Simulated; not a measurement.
# C3H5BO: one molecule under many settings

How do the results and run time of C3H5BO respond when the settings are drawn wide?

Method: the settings change from run to run; program: unnamed code, Gaussian basis.

## Step 1: The geometry

An earlier PBE0-D4 in a triple-zeta def2 set relaxation fixed the geometry.

SMILES `O=C1CBC1`, 10 atoms, charge 0, spin multiplicity 1.

Atoms are counted from 1 here; the program's logs count them from 0.

Bond lengths: O1–C2 1.196 Å, C2–C3 1.527 Å, C2–C5 1.527 Å, C3–B4 1.580 Å, C3–H6 1.089 Å, C3–H7 1.100 Å, B4–C5 1.580 Å, B4–H8 1.190 Å, C5–H9 1.089 Å, C5–H10 1.100 Å. Angles: O1–C2–C3 131.6°, O1–C2–C5 131.6°, C3–C2–C5 95.3°, C2–C3–B4 83.8°, C2–C3–H6 119.0°, C2–C3–H7 109.4°, B4–C3–H6 126.5°, B4–C3–H7 107.0°, H6–C3–H7 108.5°, C3–B4–C5 91.1°, C3–B4–H8 134.4°, C5–B4–H8 134.4°, C2–C5–B4 83.8°, C2–C5–H9 119.0°, C2–C5–H10 109.5°, B4–C5–H9 126.5°, B4–C5–H10 107.0°, H9–C5–H10 108.5°.

## Step 2: PBEsol/aug-cc-pVDZ

Options: a grid of angular degree 23, D3(BJ) dispersion, high accuracy.

Input file in.yaml:

```yaml
crystal:
  periodic: [false, false, false]
  atoms:
    - {symbol: O, position_ang: [-0.193244, 0.326466, -2.162539]}
    - {symbol: C, position_ang: [0.009348, 0.244230, -0.986409]}
    - {symbol: C, position_ang: [0.868871, -0.718512, -0.170917]}
    - {symbol: B, position_ang: [-0.239511, -0.501817, 0.934282]}
    - {symbol: C, position_ang: [-0.744926, 0.810748, 0.213993]}
    - {symbol: H, position_ang: [1.164729, -1.668195, -0.614660]}
    - {symbol: H, position_ang: [1.774018, -0.197429, 0.175389]}
    - {symbol: H, position_ang: [-0.598290, -1.119952, 1.885833]}
    - {symbol: H, position_ang: [-1.781005, 1.122089, 0.087575]}
    - {symbol: H, position_ang: [-0.176991, 1.651171, 0.640352]}
basis:
  gaussian: {orbitals: aug-cc-pVDZ, final_grid: {core_spheres: 8, valence_spheres: 7, degree: 23}}
hamiltonian: {xc: {name: PBEsol}, dispersion: d3bj}
accuracy: high
```

Launch:

```console
$ dft run in.yaml --threads 2 --pin off --events-out ev --progress --plain --max-ram 4352MiB
```

The log of the run:

```text
Functional definition: PBEsol
  name "PBEsol"
  cite "Perdew et al., Phys. Rev. Lett. 100, 136406 (2008) doi:10.1103/PhysRevLett.100.136406"
  cite "Perdew, Burke & Ernzerhof, Phys. Rev. Lett. 77, 3865 (1996) doi:10.1103/PhysRevLett.77.3865"
  parent pbesol
  exchange = pbesol_x
  correlation = pbesol_c
3080 factors; integrals over basis functions are off by at most 2.8e-9 eV
mean field evaluation 1: about -5869.2733 eV, gradient 7.7e1 eV
mean field evaluation 2: about -5837.6646 eV, gradient 1.3e2 eV
mean field evaluation 4: about -5883.0430 eV, gradient 1.6e1 eV
mean field evaluation 8: about -5883.5986 eV, gradient 1.9e-1 eV
mean field evaluation 16: about -5883.6002 eV, gradient 2.1e-5 eV
mean field -5883.60024518 eV, -216.2183209629 hartree, gradient 1.8e-8 eV, S^2 0.000000; 0 other end points of the search recorded, 0 dependent functions left out
reference -5883.60025603 eV, -216.2183213616 hartree; 18, 18 occupied and 142, 142 virtual orbitals, 3080 factors
Total energy: -5883.66686781 eV, -216.2207692994 hartree
```

Wall time 4.9 s (2 threads of Arm Neoverse V2, shared host); peak memory 0.6 GiB.

## Step 3: PBE-QIDH/def2-SVPD

Options: charge +1, multiplicity 2.

Edit in.yaml of step 2 so:

```diff
@@ -14,4 +14,5 @@
 basis:
-  gaussian: {orbitals: aug-cc-pVDZ, final_grid: {core_spheres: 8, valence_spheres: 7, degree: 23}}
-hamiltonian: {xc: {name: PBEsol}, dispersion: d3bj}
-accuracy: high
+  gaussian: {orbitals: def2-SVPD}
+total_charge: 1
+magnetization: {spin_polarized: true, initial_magnetization: 1}
+hamiltonian: {xc: {name: PBE-QIDH}}
```

Same command.

The log of the run (excerpt; [...] marks lines left out):

```text
Functional definition: PBE-QIDH
  name "PBE-QIDH"
  cite "Brémond, Sancho-García, Pérez-Jiménez & Adamo, J. Chem. Phys. 141, 031101 (2014) doi:10.1063/1.4890314"
  cite "Perdew, Burke & Ernzerhof, Phys. Rev. Lett. 77, 3865 (1996) doi:10.1103/PhysRevLett.77.3865"
[...]
1423 factors; integrals over basis functions are off by at most 9.0e-4 eV
[...]
mean field -5885.04838614 eV, -216.2715391616 hartree, gradient 2.6e-6 eV, S^2 0.769594; 2 other end points of the search recorded, 0 dependent functions left out
5 core orbitals not correlated: weight in the atoms' cores, before any rotation towards them, 1.000 or more for the frozen orbitals, at most 0.000 for the correlated occupied ones
reference -5885.04840114 eV, -216.2715397130 hartree; 13, 12 occupied and 125, 126 virtual orbitals, 1423 factors
second order -19.68309695 eV of doubles, -0.00000000 eV of singles
Total energy: -5891.60943346 eV, -216.5126532034 hartree
```

Run time: 8.5 s. Hardware: 2 threads of Arm Neoverse V2, shared host; peak memory 0.45 GiB.

⟨S²⟩ 0.770.

## Step 4: B97/ANO-RCC-VTZP

Edit in.yaml of step 3 so:

```diff
@@ -14,5 +14,4 @@
 basis:
-  gaussian: {orbitals: def2-SVPD}
-total_charge: 1
-magnetization: {spin_polarized: true, initial_magnetization: 1}
-hamiltonian: {xc: {name: PBE-QIDH}}
+  gaussian: {orbitals: ANO-RCC-VTZP}
+hamiltonian: {xc: {name: B97}}
+output: {forces: true}
```

Launched as before.

The log of the run (excerpt; [...] marks lines left out):

```text
Functional definition: B97
  name "B97"
  cite "Becke, J. Chem. Phys. 107, 8554 (1997) doi:10.1063/1.475007"
[...]
      + integral(e_c_pw_opposite_spin*poly(b97_u_opposite, cos0, cos1, cos2))
1400 factors; their error is unknown
[...]
mean field -5917.99514965 eV, -217.4823103886 hartree, gradient 1.1e-5 eV, S^2 0.000000; 0 other end points of the search recorded, 0 dependent functions left out
[...]
reference -5917.99518820 eV, -217.4823118051 hartree; 18, 18 occupied and 202, 202 virtual orbitals, 1400 factors
Total energy: -5917.99518820 eV, -217.4823118051 hartree
Relativity: scalar
Atom 0 at    -0.193244     0.326466    -2.162539 Å, force    -0.079257     0.027733    -0.442683 eV/Å
Atom 1 at     0.009348     0.244230    -0.986409 Å, force     0.069259     0.087289    -0.055293 eV/Å
Atom 2 at     0.868871    -0.718512    -0.170917 Å, force     0.248700    -0.228883     0.083389 eV/Å
Atom 3 at    -0.239511    -0.501817     0.934282 Å, force    -0.080646    -0.152936     0.270644 eV/Å
Atom 4 at    -0.744926     0.810748     0.213993 Å, force    -0.208314     0.202234     0.191551 eV/Å
Atom 5 at     1.164729    -1.668195    -0.614660 Å, force     0.011084    -0.007084    -0.006990 eV/Å
Atom 6 at     1.774018    -0.197429     0.175389 Å, force     0.038491    -0.005663    -0.002722 eV/Å
Atom 7 at    -0.598290    -1.119952     1.885833 Å, force     0.015920     0.027880    -0.044042 eV/Å
Atom 8 at    -1.781005     1.122089     0.087575 Å, force    -0.008714     0.012084    -0.002126 eV/Å
Atom 9 at    -0.176991     1.651171     0.640352 Å, force    -0.006523     0.037346     0.008273 eV/Å
Dipole moment:     0.133809    -0.017436     0.630196 e Å
```

Run time: 16 s. Hardware: 2 threads of Arm Neoverse V2, shared host; peak memory 0.74 GiB.

Largest force 0.451 eV/Å, dipole 3.10 D.

## Step 5: revPBE/cc-pVTZ

This run has D4 dispersion.

Edit in.yaml of step 4 so:

```diff
@@ -14,4 +14,3 @@
 basis:
-  gaussian: {orbitals: ANO-RCC-VTZP}
-hamiltonian: {xc: {name: B97}}
-output: {forces: true}
+  gaussian: {orbitals: cc-pVTZ}
+hamiltonian: {xc: {name: revPBE}, dispersion: d4}
```

The command is unchanged.

The log of the run:

```text
Functional definition: revPBE
  name "revPBE"
  cite "Zhang & Yang, Phys. Rev. Lett. 80, 890 (1998) doi:10.1103/PhysRevLett.80.890"
  cite "Perdew, Burke & Ernzerhof, Phys. Rev. Lett. 77, 3865 (1996) doi:10.1103/PhysRevLett.77.3865"
  parameter kappa = 1.245
  parameter beta = 0.06672455060314922
  exchange = pbe_x(kappa = kappa, mu = beta*pi^2/3)
  correlation = pbe_c(beta = beta)
1171 factors; their error is unknown
mean field evaluation 1: about -5903.3545 eV, gradient 7.3e1 eV
mean field evaluation 2: about -5855.3540 eV, gradient 1.3e2 eV
mean field evaluation 4: about -5914.0048 eV, gradient 1.7e1 eV
mean field evaluation 8: about -5914.8980 eV, gradient 3.8e-1 eV
mean field evaluation 16: about -5914.8727 eV, gradient 3.0e-4 eV
mean field -5914.87273327 eV, -217.3675637028 hartree, gradient 2.3e-5 eV, S^2 0.000000; 0 other end points of the search recorded, 0 dependent functions left out
reference -5914.87277807 eV, -217.3675653493 hartree; 18, 18 occupied and 202, 202 virtual orbitals, 1171 factors
Total energy: -5915.50243791 eV, -217.3907049216 hartree
```

Wall time 2.2 s (2 threads of Arm Neoverse V2, shared host).

## Step 6: PBEsol/def2-mTZVP

This run has D3(BJ) dispersion.

Edit in.yaml of step 5 so:

```diff
@@ -14,3 +14,4 @@
 basis:
-  gaussian: {orbitals: cc-pVTZ}
-hamiltonian: {xc: {name: revPBE}, dispersion: d4}
+  gaussian: {orbitals: def2-mTZVP}
+hamiltonian: {xc: {name: PBEsol}, dispersion: d3bj}
+output: {forces: true}
```

The command is unchanged.

The log of the run (excerpt; [...] marks lines left out):

```text
Functional definition: PBEsol
  name "PBEsol"
  cite "Perdew et al., Phys. Rev. Lett. 100, 136406 (2008) doi:10.1103/PhysRevLett.100.136406"
  cite "Perdew, Burke & Ernzerhof, Phys. Rev. Lett. 77, 3865 (1996) doi:10.1103/PhysRevLett.77.3865"
  parent pbesol
[...]
1098 factors; their error is unknown
[...]
mean field -5884.71601344 eV, -216.2593246903 hartree, gradient 3.8e-5 eV, S^2 0.000000; 0 other end points of the search recorded, 0 dependent functions left out
[...]
reference -5884.71605246 eV, -216.2593261240 hartree; 18, 18 occupied and 97, 97 virtual orbitals, 1098 factors
Total energy: -5884.78266424 eV, -216.2617740618 hartree
Atom 0 at    -0.193244     0.326466    -2.162539 Å, force    -0.240356     0.067920    -1.277891 eV/Å
Atom 1 at     0.009348     0.244230    -0.986409 Å, force     0.214586    -0.012233     0.949782 eV/Å
Atom 2 at     0.868871    -0.718512    -0.170917 Å, force    -0.268299     0.030219     0.158324 eV/Å
Atom 3 at    -0.239511    -0.501817     0.934282 Å, force     0.052744     0.097668    -0.165523 eV/Å
Atom 4 at    -0.744926     0.810748     0.213993 Å, force     0.073513    -0.295178     0.076156 eV/Å
Atom 5 at     1.164729    -1.668195    -0.614660 Å, force     0.136342    -0.316031    -0.150392 eV/Å
Atom 6 at     1.774018    -0.197429     0.175389 Å, force     0.319273     0.130144     0.099096 eV/Å
Atom 7 at    -0.598290    -1.119952     1.885833 Å, force    -0.084897    -0.141080     0.204435 eV/Å
Atom 8 at    -1.781005     1.122089     0.087575 Å, force    -0.346143     0.141224    -0.035296 eV/Å
Atom 9 at    -0.176991     1.651171     0.640352 Å, force     0.143237     0.297346     0.141308 eV/Å
Dipole moment:     0.143608     0.003649     0.587536 e Å
```

Wall time 1.6 s (2 threads of Arm Neoverse V2, shared host).

Largest force 1.302 eV/Å, dipole 2.91 D.

## Step 7: wB97M-V/pcseg-2

Options: atoms shaken by 0.15 Å.

Input file in.yaml:

```yaml
crystal:
  periodic: [false, false, false]
  atoms:
    - {symbol: O, position_ang: [-0.009061, 0.401071, -2.448293]}
    - {symbol: C, position_ang: [0.074913, 0.302435, -0.937604]}
    - {symbol: C, position_ang: [0.768776, -1.032896, -0.204669]}
    - {symbol: B, position_ang: [-0.369575, -0.528886, 1.143962]}
    - {symbol: C, position_ang: [-1.139850, 0.672439, 0.394349]}
    - {symbol: H, position_ang: [1.259065, -1.865782, -0.724439]}
    - {symbol: H, position_ang: [1.593715, -0.130343, 0.264948]}
    - {symbol: H, position_ang: [-0.444351, -1.188969, 1.894403]}
    - {symbol: H, position_ang: [-1.699884, 1.043723, 0.156140]}
    - {symbol: H, position_ang: [0.216825, 1.669478, 0.400758]}
basis:
  gaussian: {orbitals: pcseg-2}
hamiltonian: {xc: {name: wB97M-V}}
output: {forces: true}
```

Launched as before.

The log of the run (excerpt; [...] marks lines left out):

```text
Functional definition: wB97M-V
  name "wB97M-V"
  cite "Mardirossian & Head-Gordon, J. Chem. Phys. 144, 214110 (2016) doi:10.1063/1.4952647"
  cite "Becke, J. Chem. Phys. 107, 8554 (1997) doi:10.1063/1.475007"
  cite "Vydrov & Van Voorhis, J. Chem. Phys. 133, 244103 (2010) doi:10.1063/1.3521275"
  # Of w^i u^j: cxij and so on, Table III.
[...]
  gx(w, u) = 1 - cx + cx01*u + cx10*w
  gss(w, u) = css00 + css04*u^4 + css10*w + css20*w^2 + css43*w^4*u^3
  gos(w, u) = cos00 + cos10*w + (cos20 + cos21*u)*w^2 + (cos60 + cos61*u)*w^6
[...]
      + integral(e_c_pw_mod_opposite_spin*gos(b97_w_opposite, b97_u_opposite)) + vv10(b, c)
1072 factors; their error is unknown
296 factors; integrals over basis functions are off by at most 8.2e-6 eV
[...]
Atom 0 at    -0.009061     0.401071    -2.448293 Å, force     0.500233     0.131934    10.335568 eV/Å
Atom 1 at     0.074913     0.302435    -0.937604 Å, force    -2.792776    -3.977490    -8.498210 eV/Å
Atom 2 at     0.768776    -1.032896    -0.204669 Å, force    -0.445300     8.182090     2.657463 eV/Å
Atom 3 at    -0.369575    -0.528886     1.143962 Å, force     0.777109     3.594387    -8.956365 eV/Å
Atom 4 at    -1.139850     0.672439     0.394349 Å, force    42.001604   -22.370881    12.326443 eV/Å
Atom 5 at     1.259065    -1.865782    -0.724439 Å, force    -0.358718     0.591669     0.265801 eV/Å
Atom 6 at     1.593715    -0.130343     0.264948 Å, force    -1.094685    -3.099769    -0.862043 eV/Å
Atom 7 at    -0.444351    -1.188969     1.894403 Å, force    -1.005764    -4.013317     5.932648 eV/Å
Atom 8 at    -1.699884     1.043723     0.156140 Å, force   -34.259345    22.926170   -13.714276 eV/Å
Atom 9 at     0.216825     1.669478     0.400758 Å, force    -3.322357    -1.964792     0.512970 eV/Å
Dipole moment:    -0.003149    -0.106021     0.974314 e Å
```

It took 12 s on 2 threads of Arm Neoverse V2, shared host; peak memory 0.61 GiB.

Largest force 49.158 eV/Å, dipole 4.71 D.

## Step 8: SPW92/aug-cc-pVDZ

Set apart from the defaults: unrestricted orbitals, high accuracy.

Input file in.yaml:

```yaml
crystal:
  periodic: [false, false, false]
  atoms:
    - {symbol: O, position_ang: [-0.193244, 0.326466, -2.162539]}
    - {symbol: C, position_ang: [0.009348, 0.244230, -0.986409]}
    - {symbol: C, position_ang: [0.868871, -0.718512, -0.170917]}
    - {symbol: B, position_ang: [-0.239511, -0.501817, 0.934282]}
    - {symbol: C, position_ang: [-0.744926, 0.810748, 0.213993]}
    - {symbol: H, position_ang: [1.164729, -1.668195, -0.614660]}
    - {symbol: H, position_ang: [1.774018, -0.197429, 0.175389]}
    - {symbol: H, position_ang: [-0.598290, -1.119952, 1.885833]}
    - {symbol: H, position_ang: [-1.781005, 1.122089, 0.087575]}
    - {symbol: H, position_ang: [-0.176991, 1.651171, 0.640352]}
basis:
  gaussian: {orbitals: aug-cc-pVDZ}
magnetization: {spin_polarized: true, initial_magnetization: 0}
hamiltonian: {xc: {name: SPW92}}
accuracy: high
output: {forces: true}
```

Same command.

The log of the run (excerpt; [...] marks lines left out):

```text
Functional definition: SPW92
  name "SPW92"
  cite "Dirac, Proc. Camb. Phil. Soc. 26, 376 (1930) doi:10.1017/S0305004100016108"
  cite "Slater, Phys. Rev. 81, 385 (1951) doi:10.1103/PhysRev.81.385"
  cite "Perdew & Wang, Phys. Rev. B 45, 13244 (1992) doi:10.1103/PhysRevB.45.13244"
[...]
3080 factors; integrals over basis functions are off by at most 2.8e-9 eV
[...]
mean field -5862.87238977 eV, -215.4565863263 hartree, gradient 4.6e-8 eV, S^2 0.000000; 0 other end points of the search recorded, 0 dependent functions left out
[...]
reference -5862.87240074 eV, -215.4565867297 hartree; 18, 18 occupied and 142, 142 virtual orbitals, 3080 factors
Total energy: -5862.87240074 eV, -215.4565867297 hartree
Atom 0 at    -0.193244     0.326466    -2.162539 Å, force    -0.222226     0.037651    -1.081679 eV/Å
Atom 1 at     0.009348     0.244230    -0.986409 Å, force     0.243371    -0.026741     1.128583 eV/Å
Atom 2 at     0.868871    -0.718512    -0.170917 Å, force    -0.658568     0.201742     0.096502 eV/Å
Atom 3 at    -0.239511    -0.501817     0.934282 Å, force     0.217815     0.352107    -0.484371 eV/Å
Atom 4 at    -0.744926     0.810748     0.213993 Å, force     0.234071    -0.645344    -0.116880 eV/Å
Atom 5 at     1.164729    -1.668195    -0.614660 Å, force     0.181277    -0.505917    -0.239967 eV/Å
Atom 6 at     1.774018    -0.197429     0.175389 Å, force     0.425448     0.241809     0.190002 eV/Å
Atom 7 at    -0.598290    -1.119952     1.885833 Å, force    -0.139128    -0.233852     0.345644 eV/Å
Atom 8 at    -1.781005     1.122089     0.087575 Å, force    -0.553106     0.189848    -0.064858 eV/Å
Atom 9 at    -0.176991     1.651171     0.640352 Å, force     0.271047     0.388698     0.227024 eV/Å
Dipole moment:     0.142032    -0.003370     0.608803 e Å
```

It took 10 s on 2 threads of Arm Neoverse V2, shared host; peak memory 0.7 GiB.

Largest force 1.155 eV/Å, dipole 3.00 D, ⟨S²⟩ 0.000.

## Step 9: PBE0/def2-mTZVP

Set apart from the defaults: atoms shaken by 0.15 Å, D4 dispersion.

Input file in.yaml:

```yaml
crystal:
  periodic: [false, false, false]
  atoms:
    - {symbol: O, position_ang: [-0.144815, 0.236374, -2.153953]}
    - {symbol: C, position_ang: [-0.047560, 0.465859, -1.080504]}
    - {symbol: C, position_ang: [0.824432, -0.649093, -0.171656]}
    - {symbol: B, position_ang: [-0.331499, -0.469097, 0.997184]}
    - {symbol: C, position_ang: [-0.517094, 0.804648, 0.340011]}
    - {symbol: H, position_ang: [0.972996, -1.682319, -0.664009]}
    - {symbol: H, position_ang: [1.939432, -0.139287, 0.013448]}
    - {symbol: H, position_ang: [-0.748180, -1.102992, 1.952009]}
    - {symbol: H, position_ang: [-1.513488, 1.044135, 0.211203]}
    - {symbol: H, position_ang: [0.056840, 1.635519, 0.261214]}
basis:
  gaussian: {orbitals: def2-mTZVP}
hamiltonian: {xc: {name: PBE0}, dispersion: d4}
output: {forces: true}
```

Launched as before.

The log of the run (excerpt; [...] marks lines left out):

```text
Functional definition: PBE0
  name "PBE0"
  cite "Adamo & Barone, J. Chem. Phys. 110, 6158 (1999) doi:10.1063/1.478522"
  cite "Perdew, Burke & Ernzerhof, Phys. Rev. Lett. 77, 3865 (1996) doi:10.1103/PhysRevLett.77.3865"
  parent pbe
[...]
1092 factors; integrals over basis functions are off by at most 1.0e-3 eV
[...]
mean field -5905.26816288 eV, -217.0146022513 hartree, gradient 2.0e-5 eV, S^2 0.000000; 0 other end points of the search recorded, 0 dependent functions left out
[...]
reference -5905.26819397 eV, -217.0146033939 hartree; 18, 18 occupied and 97, 97 virtual orbitals, 1092 factors
Total energy: -5905.41966862 eV, -217.0201699845 hartree
Atom 0 at    -0.144815     0.236374    -2.153953 Å, force    -2.540149     0.580558   -11.565204 eV/Å
Atom 1 at    -0.047560     0.465859    -1.080504 Å, force     3.966489    -5.546957    12.789407 eV/Å
Atom 2 at     0.824432    -0.649093    -0.171656 Å, force     2.997530    -1.441231    -0.594719 eV/Å
Atom 3 at    -0.331499    -0.469097     0.997184 Å, force     4.068424    -2.324668     0.086445 eV/Å
Atom 4 at    -0.517094     0.804648     0.340011 Å, force    -4.924749     3.109504    -3.019779 eV/Å
Atom 5 at     0.972996    -1.682319    -0.664009 Å, force     0.179431     1.453715     0.476014 eV/Å
Atom 6 at     1.939432    -0.139287     0.013448 Å, force    -2.756291    -1.563082     0.148009 eV/Å
Atom 7 at    -0.748180    -1.102992     1.952009 Å, force     0.026564     0.481129    -0.797442 eV/Å
Atom 8 at    -1.513488     1.044135     0.211203 Å, force    -2.741851     1.932507     0.494288 eV/Å
Atom 9 at     0.056840     1.635519     0.261214 Å, force     1.724602     3.318525     1.982981 eV/Å
Dipole moment:    -0.070862     0.207069     0.375506 e Å
```

Run time: 2.2 s. Hardware: 2 threads of Arm Neoverse V2, shared host.

Largest force 14.494 eV/Å, dipole 2.09 D.

## Step 10: The runs in one table

```csv
level,charge,multiplicity,geometry,functions,energy (eV),time
PBEsol/aug-cc-pVDZ,0,1,relaxed,160,-5883.667,4.9 s
PBE-QIDH/def2-SVPD,1,2,relaxed,143,-5891.609,8.5 s
B97/ANO-RCC-VTZP,0,1,relaxed,220,-5917.995,16 s
revPBE/cc-pVTZ,0,1,relaxed,220,-5915.502,2.2 s
PBEsol/def2-mTZVP,0,1,relaxed,115,-5884.783,1.6 s
wB97M-V/pcseg-2,0,1,shaken,220,-5900.069,12 s
SPW92/aug-cc-pVDZ,0,1,relaxed,160,-5862.872,10 s
PBE0/def2-mTZVP,0,1,shaken,115,-5905.420,2.2 s
```

## Step 11: What came out

| quantity | value |
| --- | --- |
| runs | 8 |
| quickest | PBEsol/def2-mTZVP, 1.6 s |
| slowest | B97/ANO-RCC-VTZP, 16 s |
| spread of total energies, same state and geometry | 55.1 eV |
| dipole, same state and geometry | 2.91 to 3.10 D |

In words: B97/ANO-RCC-VTZP took 10 times as long as PBEsol/def2-mTZVP. The jobs differ in tasks and options as well as level. The totals spread over 55 eV; they can't be compared across methods or bases. At the PBE0-D4/def2-TZVP geometry and in the same state, runs without warnings or point charges leave forces up to 1.30 eV/Å (PBEsol/def2-mTZVP), against 49.2 eV/Å where the atoms were moved. At that geometry and state the dipole changes by 7 % between the lowest and highest value.
